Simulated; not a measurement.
# CH5FInNO: single points with varied inputs

How do the results and run time of CH5FInNO respond when the settings are drawn wide?

Program: an electronic-structure code, Gaussian basis. Level of theory: the settings change from run to run. These are calculated values, not measurements.

1 further run of the same task is left out (for a known fault of the program).

### Step 1. The geometry

An earlier PBE0-D4 in a triple-zeta def2 set relaxation fixed the geometry. In takes a core potential in def2 sets; no spin-orbit term is included.

SMILES `C[O][In]([NH2])[F]`, 10 atoms, charge 0, spin multiplicity 1.

Atoms are counted from 1 here; the program's logs count them from 0.

Bond lengths: C1–O2 1.410 Å, C1–H6 1.096 Å, C1–H7 1.097 Å, C1–H8 1.095 Å, O2–In3 1.961 Å, In3–N4 2.001 Å, In3–F5 1.956 Å, N4–H9 1.011 Å, N4–H10 1.011 Å. Angles: O2–C1–H6 113.5°, O2–C1–H7 110.7°, O2–C1–H8 108.6°, H6–C1–H7 107.9°, H6–C1–H8 108.0°, H7–C1–H8 108.0°, C1–O2–In3 121.6°, O2–In3–N4 130.4°, O2–In3–F5 110.9°, N4–In3–F5 118.2°, In3–N4–H9 114.9°, In3–N4–H10 113.5°, H9–N4–H10 108.9°.

### Step 2. SVWN5/x2c-TZVPPall

in.yaml reads:

```yaml
crystal:
  periodic: [false, false, false]
  atoms:
    - {symbol: C, position_ang: [-1.144023, 1.263941, 1.243234]}
    - {symbol: O, position_ang: [-0.589063, -0.010831, 1.006249]}
    - {symbol: In, position_ang: [0.427721, -0.403475, -0.624302]}
    - {symbol: N, position_ang: [1.254324, -2.112145, -1.256228]}
    - {symbol: F, position_ang: [0.376722, 1.111040, -1.861618]}
    - {symbol: H, position_ang: [-1.271694, 1.861793, 0.333730]}
    - {symbol: H, position_ang: [-0.516295, 1.836365, 1.936927]}
    - {symbol: H, position_ang: [-2.128819, 1.136071, 1.705454]}
    - {symbol: H, position_ang: [1.622244, -2.704249, -0.523998]}
    - {symbol: H, position_ang: [1.968883, -1.978519, -1.959457]}
basis:
  gaussian: {orbitals: x2c-TZVPPall}
hamiltonian: {xc: {name: SVWN5}}
output: {forces: true}
```

Started as:

```bash
$ dft run in.yaml --threads 2 --pin off --events-out ev --progress --plain --max-ram 22528MiB --backend cpu
```

The log of the run:

```text
Functional definition: SVWN5
  name "SVWN5"
  cite "Dirac, Proc. Camb. Phil. Soc. 26, 376 (1930) doi:10.1017/S0305004100016108"
  cite "Slater, Phys. Rev. 81, 385 (1951) doi:10.1103/PhysRev.81.385"
  cite "Vosko, Wilk & Nusair, Can. J. Phys. 58, 1200 (1980) doi:10.1139/p80-159"
  exchange = slater_x
  correlation = vwn5_c
1490 factors; their error is unknown
mean field evaluation 1: about -167178.0175 eV, gradient 1.1e2 eV
mean field evaluation 2: about -167066.9110 eV, gradient 2.3e2 eV
mean field evaluation 4: about -167197.6617 eV, gradient 4.3e1 eV
mean field evaluation 8: about -167200.6494 eV, gradient 7.6e-1 eV
mean field evaluation 16: about -167200.6300 eV, gradient 5.5e-4 eV
mean field -167200.62999762 eV, -6144.5098197550 hartree, gradient 3.2e-5 eV, S^2 0.000000; 0 other end points of the search recorded, 0 dependent functions left out
the calculation of the forces begins
reference -167200.63004267 eV, -6144.5098214105 hartree; 42, 42 occupied and 212, 212 virtual orbitals, 1490 factors
Total energy: -167200.63004267 eV, -6144.5098214105 hartree
Relativity: scalar
Atom 0 at    -1.144023     1.263941     1.243234 Å, force     0.231736    -0.339009    -0.159481 eV/Å
Atom 1 at    -0.589063    -0.010831     1.006249 Å, force    -0.010631     0.033590    -0.054601 eV/Å
Atom 2 at     0.427721    -0.403475    -0.624302 Å, force     0.078448    -0.084959     0.009016 eV/Å
Atom 3 at     1.254324    -2.112145    -1.256228 Å, force    -0.543673     0.347334     0.030823 eV/Å
Atom 4 at     0.376722     1.111040    -1.861618 Å, force    -0.036033    -0.081275     0.102099 eV/Å
Atom 5 at    -1.271694     1.861793     0.333730 Å, force    -0.025056     0.159689    -0.249008 eV/Å
Atom 6 at    -0.516295     1.836365     1.936927 Å, force     0.157666     0.142426     0.174525 eV/Å
Atom 7 at    -2.128819     1.136071     1.705454 Å, force    -0.254774    -0.060974     0.112801 eV/Å
Atom 8 at     1.622244    -2.704249    -0.523998 Å, force     0.119177    -0.232689     0.360208 eV/Å
Atom 9 at     1.968883    -1.978519    -1.959457 Å, force     0.283141     0.115867    -0.326382 eV/Å
Dipole moment:     0.308205    -0.330099     0.209195 e Å
```

It took 3 s on 2 threads of AMD EPYC 7R13, shared host.

Largest force 0.646 eV/Å, dipole 2.39 D.

### Step 3. wB97M-V/ANO-RCC-VTZP

This run has charge -1, multiplicity 2, relativity set to scalar.

in.yaml: that of step 2 with these lines changed.

```diff
@@ -14,4 +14,5 @@
 basis:
-  gaussian: {orbitals: x2c-TZVPPall}
-hamiltonian: {xc: {name: SVWN5}}
-output: {forces: true}
+  gaussian: {orbitals: ANO-RCC-VTZP}
+total_charge: -1
+magnetization: {spin_polarized: true, initial_magnetization: 1}
+hamiltonian: {xc: {name: wB97M-V}, pseudopotentials: {relativity: scalar}}
```

The command is unchanged.

The log of the run:

```text
Functional definition: wB97M-V
  name "wB97M-V"
  cite "Mardirossian & Head-Gordon, J. Chem. Phys. 144, 214110 (2016) doi:10.1063/1.4952647"
  cite "Becke, J. Chem. Phys. 107, 8554 (1997) doi:10.1063/1.475007"
  cite "Vydrov & Van Voorhis, J. Chem. Phys. 133, 244103 (2010) doi:10.1063/1.3521275"
  # Of w^i u^j: cxij and so on, Table III.
  parameter omega = 0.3/bohr
  parameter cx = 0.15
  parameter cx01 = 1.007
  parameter cx10 = 0.259
  parameter css00 = 0.443
  parameter css04 = -1.437
  parameter css10 = -4.535
  parameter css20 = -3.390
  parameter css43 = 4.278
  parameter cos00 = 1.000
  parameter cos10 = 1.358
  parameter cos20 = 2.924
  parameter cos21 = -8.812
  parameter cos60 = -1.390
  parameter cos61 = 9.142
  parameter b = 6.0
  parameter c = 0.01
  gx(w, u) = 1 - cx + cx01*u + cx10*w
  gss(w, u) = css00 + css04*u^4 + css10*w + css20*w^2 + css43*w^4*u^3
  gos(w, u) = cos00 + cos10*w + (cos20 + cos21*u)*w^2 + (cos60 + cos61*u)*w^6
  exchange = spin_sum(e_x_unif_sr(omega)*gx(b97_w, b97_u_x)) + cx*exact_x_sr(omega) + exact_x_lr(omega)
  correlation = spin_sum(e_c_pw_mod_same_spin*gss(b97_w, b97_u_same))
      + integral(e_c_pw_mod_opposite_spin*gos(b97_w_opposite, b97_u_opposite)) + vv10(b, c)
1873 factors; their error is unknown
403 factors; integrals over basis functions are off by at most 9.5e-6 eV
mean field evaluation 1: about -167390.9668 eV, gradient 3.6e1 eV
mean field evaluation 2: about -167389.4225 eV, gradient 4.3e1 eV
mean field evaluation 4: about -167396.0992 eV, gradient 1.6e0 eV
mean field evaluation 8: about -167396.1222 eV, gradient 2.4e-1 eV
mean field evaluation 16: about -167396.1890 eV, gradient 4.1e-3 eV
mean field evaluation 32: about -167395.0582 eV, gradient 6.2e0 eV
mean field -167396.18900890 eV, -6151.6964808648 hartree, gradient 5.4e-5 eV, S^2 0.753184; 4 other end points of the search recorded, 0 dependent functions left out
reference -167396.18908204 eV, -6151.6964835527 hartree; 43, 42 occupied and 215, 216 virtual orbitals, 1873 factors
Total energy: -167396.18908204 eV, -6151.6964835527 hartree
Relativity: scalar
```

It took 75 s on 2 threads of AMD EPYC 7R13, shared host; peak memory 2.1 GiB.

⟨S²⟩ 0.753.

### Step 4. B2PLYP/def2-TZVPD

in.yaml: that of step 3 with these lines changed.

```diff
@@ -14,5 +14,3 @@
 basis:
-  gaussian: {orbitals: ANO-RCC-VTZP}
-total_charge: -1
-magnetization: {spin_polarized: true, initial_magnetization: 1}
-hamiltonian: {xc: {name: wB97M-V}, pseudopotentials: {relativity: scalar}}
+  gaussian: {orbitals: def2-TZVPD}
+hamiltonian: {xc: {name: B2PLYP}}
```

Launched as before.

The log of the run:

```text
Functional definition: B2PLYP
  name "B2PLYP"
  cite "Grimme, J. Chem. Phys. 124, 034108 (2006) doi:10.1063/1.2148954"
  cite "Becke, Phys. Rev. A 38, 3098 (1988) doi:10.1103/PhysRevA.38.3098"
  cite "Lee, Yang & Parr, Phys. Rev. B 37, 785 (1988) doi:10.1103/PhysRevB.37.785"
  parameter a = 0.53
  parameter c = 0.27
  exchange = (1 - a)*b88_x + a*exact_x
  correlation = (1 - c)*lyp_c + c*(mp2_os + mp2_ss)
1877 factors; integrals over basis functions are off by at most 8.4e-4 eV
mean field evaluation 1: about -12518.9944 eV, gradient 7.7e1 eV
mean field evaluation 2: about -12519.0281 eV, gradient 7.7e1 eV
mean field evaluation 4: about -12529.4445 eV, gradient 8.2e0 eV
mean field evaluation 8: about -12529.5612 eV, gradient 1.1e0 eV
mean field evaluation 16: about -12529.5634 eV, gradient 1.5e-4 eV
mean field -12529.56335691 eV, -460.4529605233 hartree, gradient 4.8e-6 eV, S^2 0.000000; 0 other end points of the search recorded, 0 dependent functions left out
8 core orbitals not correlated: weight in the atoms' cores, before any rotation towards them, 1.000 or more for the frozen orbitals, at most 0.000 for the correlated occupied ones
reference -12529.56356041 eV, -460.4529680018 hartree; 20, 20 occupied and 227, 227 virtual orbitals, 1877 factors
second order -38.38966553 eV of doubles, -0.00000000 eV of singles
Total energy: -12539.92877010 eV, -460.8338824323 hartree
```

Run time: 11 s. Hardware: 2 threads of AMD EPYC 7R13, shared host; peak memory 0.89 GiB.

### Step 5. B3LYP5/def2-TZVPP

This run has high accuracy.

in.yaml: that of step 4 with these lines changed.

```diff
@@ -14,3 +14,5 @@
 basis:
-  gaussian: {orbitals: def2-TZVPD}
-hamiltonian: {xc: {name: B2PLYP}}
+  gaussian: {orbitals: def2-TZVPP}
+hamiltonian: {xc: {name: B3LYP5}}
+accuracy: high
+output: {forces: true}
```

Same command.

The log of the run:

```text
Functional definition: B3LYP5
  name "B3LYP5"
  cite "Stephens, Devlin, Chabalowski & Frisch, J. Phys. Chem. 98, 11623 (1994) doi:10.1021/j100096a001"
  cite "Becke, Phys. Rev. A 38, 3098 (1988) doi:10.1103/PhysRevA.38.3098"
  cite "Lee, Yang & Parr, Phys. Rev. B 37, 785 (1988) doi:10.1103/PhysRevB.37.785"
  cite "Vosko, Wilk & Nusair, Can. J. Phys. 58, 1200 (1980) doi:10.1139/p80-159"
  parameter a0 = 0.2
  parameter ax = 0.72
  parameter ac = 0.81
  exchange = (1 - a0 - ax)*slater_x + ax*b88_x + a0*exact_x
  correlation = (1 - ac)*vwn5_c + ac*lyp_c
4505 factors; integrals over basis functions are off by at most 1.7e-7 eV
mean field evaluation 1: about -12528.8754 eV, gradient 9.9e1 eV
mean field evaluation 2: about -12475.3804 eV, gradient 1.8e2 eV
mean field evaluation 4: about -12546.1607 eV, gradient 1.9e1 eV
mean field evaluation 8: about -12546.8597 eV, gradient 1.3e0 eV
mean field evaluation 16: about -12546.8634 eV, gradient 8.6e-5 eV
mean field -12546.86341406 eV, -461.0887258973 hartree, gradient 7.0e-8 eV, S^2 0.000000; 0 other end points of the search recorded, 0 dependent functions left out
the calculation of the forces begins
reference -12546.86346316 eV, -461.0887277015 hartree; 28, 28 occupied and 216, 216 virtual orbitals, 4505 factors
Total energy: -12546.86346316 eV, -461.0887277015 hartree
Atom 0 at    -1.144023     1.263941     1.243234 Å, force    -0.183941     0.364092     0.103410 eV/Å
Atom 1 at    -0.589063    -0.010831     1.006249 Å, force    -0.033873    -0.214891     0.176442 eV/Å
Atom 2 at     0.427721    -0.403475    -0.624302 Å, force     0.074554    -0.076762     0.044109 eV/Å
Atom 3 at     1.254324    -2.112145    -1.256228 Å, force     0.112978    -0.258979    -0.107350 eV/Å
Atom 4 at     0.376722     1.111040    -1.861618 Å, force    -0.010242     0.258696    -0.224475 eV/Å
Atom 5 at    -1.271694     1.861793     0.333730 Å, force    -0.000439    -0.026394     0.054932 eV/Å
Atom 6 at    -0.516295     1.836365     1.936927 Å, force    -0.028453    -0.017117    -0.023221 eV/Å
Atom 7 at    -2.128819     1.136071     1.705454 Å, force     0.035224     0.011542    -0.013394 eV/Å
Atom 8 at     1.622244    -2.704249    -0.523998 Å, force     0.014381    -0.023408     0.003415 eV/Å
Atom 9 at     1.968883    -1.978519    -1.959457 Å, force     0.019812    -0.016779    -0.013868 eV/Å
Dipole moment:     0.321990    -0.334025     0.208065 e Å
```

Wall time 25 s (2 threads of AMD EPYC 7R13, shared host); peak memory 1.7 GiB.

Largest force 0.421 eV/Å, dipole 2.44 D.

(Continued in part 2 of 2.)
